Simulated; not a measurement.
# AlNi (Pm-3m): test of the smearing width in Python

A script is to give a test of the smearing width; the system is AlNi (Pm-3m).

Computed with an electronic-structure code, driven from Python. Level of theory: DFT PBEsol+D3(BJ), plane waves, PAW.

## (1) The structure

Symmetry: Pm-3m, No. 221, cubic system. Conventional cell: a = 2.881 Å, b = 2.881 Å, c = 2.881 Å, α = 90.00°, β = 90.00°, γ = 90.00°. Around Al (site symmetry m-3m) lie 8 Ni at 2.50 Å. Around Ni (site symmetry m-3m) lie 8 Al at 2.50 Å.

The script reads alni.xyz:

```xyz
2
Lattice="2.881 0.0 0.0 0.0 2.881 0.0 0.0 0.0 2.881" Properties=species:S:1:pos:R:3:initial_magmoms:R:1 pbc="T T T"
Al    0.00000000    0.00000000    0.00000000  0.00
Ni    1.44050000    1.44050000    1.44050000  2.00
```

## (2) The script

The input, alni.py:

```python
"""How the energy of AlNi depends on the smearing."""

import argparse
import warnings

import dft as az
import matplotlib.pyplot as plt

parser = argparse.ArgumentParser(description="How the energy of AlNi depends on the smearing.")
parser.add_argument("--cutoff", type=float, default=450.0, help="plane-wave cutoff (eV)")
parser.add_argument("--vdw", default="D3(BJ)", help="dispersion correction")
parser.add_argument("--mesh", type=int, nargs=3, required=True, help="k-point sampling")
args = parser.parse_args()

warnings.simplefilter("ignore", az.DeckWarning)

alni = az.Crystal.from_extxyz("alni.xyz")

model = (
    alni.calculation()
    .basis(args.cutoff)
    .functional(az.Functional.PBESOL, dispersion=args.vdw)
    .kpoints(*args.mesh)
    .spin("collinear")
    .forces()
    .stress()
)

rows = []
for value in [0.25, 0.15, 0.1, 0.05, 0.025]:
    r = model.occupations("fermi_dirac", width=value).run(threads=1).report
    rows.append((value, r["free_energy_ev"] / len(r["lattice"]["sites"]), r["n_iterations"], sum(r["stress_gpa"][i][i] for i in range(3)) / 3, max(abs(f) for row in r["forces_ev_ang"] for f in row), r["magnetization_mub"], r["n_kpoints"]))

print("  width (eV)   F/atom (eV)    iterations       P (GPa)  max component (eV/A)  moment (muB)      k-points")
for row in rows:
    print(f"{str(row[0]):>12s}  {row[1]:12.5f}  {row[2]:12d}  {row[3]:12.3f}  {row[4]:20.4f}  {row[5]:12.3f}  {row[6]:12d}")

# the last row is the reference
for row in rows[:-1]:
    shift = 1000 * (row[1] - rows[-1][1])
    print(f"{row[0]}: {shift:+.2f} meV/atom" + ("  (within 2 meV)" if abs(shift) < 2 else ""))
plt.figure(figsize=(4.5, 3))
plt.plot([str(row[0]) for row in rows], [1000 * (row[1] - rows[-1][1]) for row in rows], "o-")
plt.xlabel("width (eV)")
plt.ylabel("F - F(last) (meV/atom)")
plt.tight_layout()
plt.savefig("smear.png", dpi=100)
```

## (3) What the engine is handed

The package turns the script's settings into the engine's input (first run):

```yaml
crystal:
  lattice:
    - [2.881, 0.0, 0.0]
    - [0.0, 2.881, 0.0]
    - [0.0, 0.0, 2.881]
  atoms:
    - { symbol: Al, position: [0.0, 0.0, 0.0], spin: 0.0 }
    - { symbol: Ni, position: [0.5, 0.5, 0.5], spin: 2.0 }
basis:
  ecutwfc: 450.0
kpoints:
  mp_grid:
    grid: [10, 10, 10]
hamiltonian:
  xc: pbesol
  dispersion: d3bj
magnetization:
  spin_polarized: true
scf:
  occupations:
    method: fermi_dirac
    width: 0.25
output:
  forces: true
  stress: true
```

## (4) Launch

Launch:

```sh
$ python alni.py --mesh 10 10 10
```

Output:

```text
RunWarning: the starting moments were not kept: the SCF closed with an absolute magnetisation of 2.5e-7 μB, where they sum to 2 μB in size (1 site). That is at most 0.1 of that sum. Measured as dr2_m measures the in/out step, that magnetisation stands 6.4e-14 eV from none, at or under the dr2_threshold of 1.0e-7 eV: [...]
  width (eV)   F/atom (eV)    iterations       P (GPa)  max component (eV/A)  moment (muB)      k-points
        0.25   -3165.88164            11        -8.158                0.0000        -0.000            56
        0.15   -3165.85403            11        -8.563                0.0000         0.000            56
         0.1   -3165.84590            11        -8.700                0.0000        -0.000            56
        0.05   -3165.84156            11        -8.788                0.0000        -0.000            56
       0.025   -3165.84060            11        -8.820                0.0000        -0.000            56
0.25: -41.04 meV/atom
0.15: -13.43 meV/atom
0.1: -5.30 meV/atom
0.05: -0.97 meV/atom  (within 2 meV)
```

(Warnings from the package without file and line, shortened, repeats left out.)

It took 18 s on 1 thread of Intel Xeon at 2.60GHz (Ice Lake), shared host; peak memory 0.46 GiB.

## (5) What changed from run to run

The engine's inputs for some of the other runs:

Run 2, against run 1:

```diff
@@ -22 +22 @@
-    width: 0.25
+    width: 0.15
```

Run 3, against run 1:

```diff
@@ -22 +22 @@
-    width: 0.25
+    width: 0.1
```

Run 4, against run 1:

```diff
@@ -22 +22 @@
-    width: 0.25
+    width: 0.05
```

## (6) Run by run

From the records of these 5 runs:

```
run  width (eV)  energy from run 5 (meV/atom)  the same at zero width (meV/atom)  pressure (GPa)  SCF cycles  CPU time (s)
  1        0.25                        -41.04                               2.20           -8.16          11           3.6
  2        0.15                        -13.43                               1.37           -8.56          11           3.1
  3         0.1                         -5.30                               0.56           -8.70          11           3.2
  4        0.05                         -0.97                               0.04           -8.79          11           3.1
  5       0.025                          0.00                               0.00           -8.82          11           3.3
```

Energies are free energies F = E - TS of the smeared occupations. 

## (7) What came out

| quantity | value |
| --- | --- |
| runs compared | 5 |
| last run but one, from the last | -0.97 meV/atom |
| within 5 meV/atom of the last run from | 0.05 |

Going from 0.025 to 0.25 eV changes F by -41.0 meV an atom. With this scheme F falls roughly as the square of the width; the report's estimate for zero width (energy_sigma0_ev) moves by only +2.2 meV. The pressure moves from -8.82 to -8.16 GPa. The SCF didn't keep the moments it started from (some shrank, vanished or turned); what is printed is the state reached. The overall sign of a collinear moment is arbitrary, and semilocal functionals can give small moments to compounds that are paramagnetic. The smearing is wide enough that free energy and stress hold a thermal part of the electrons. Forces vanish by symmetry here and test nothing. The narrowest width needs the finest mesh, so the last row is no converged reference. Pressure is positive in compression. At these settings the cell as given stands under about -8 GPa, so it isn't at this functional's equilibrium volume. 
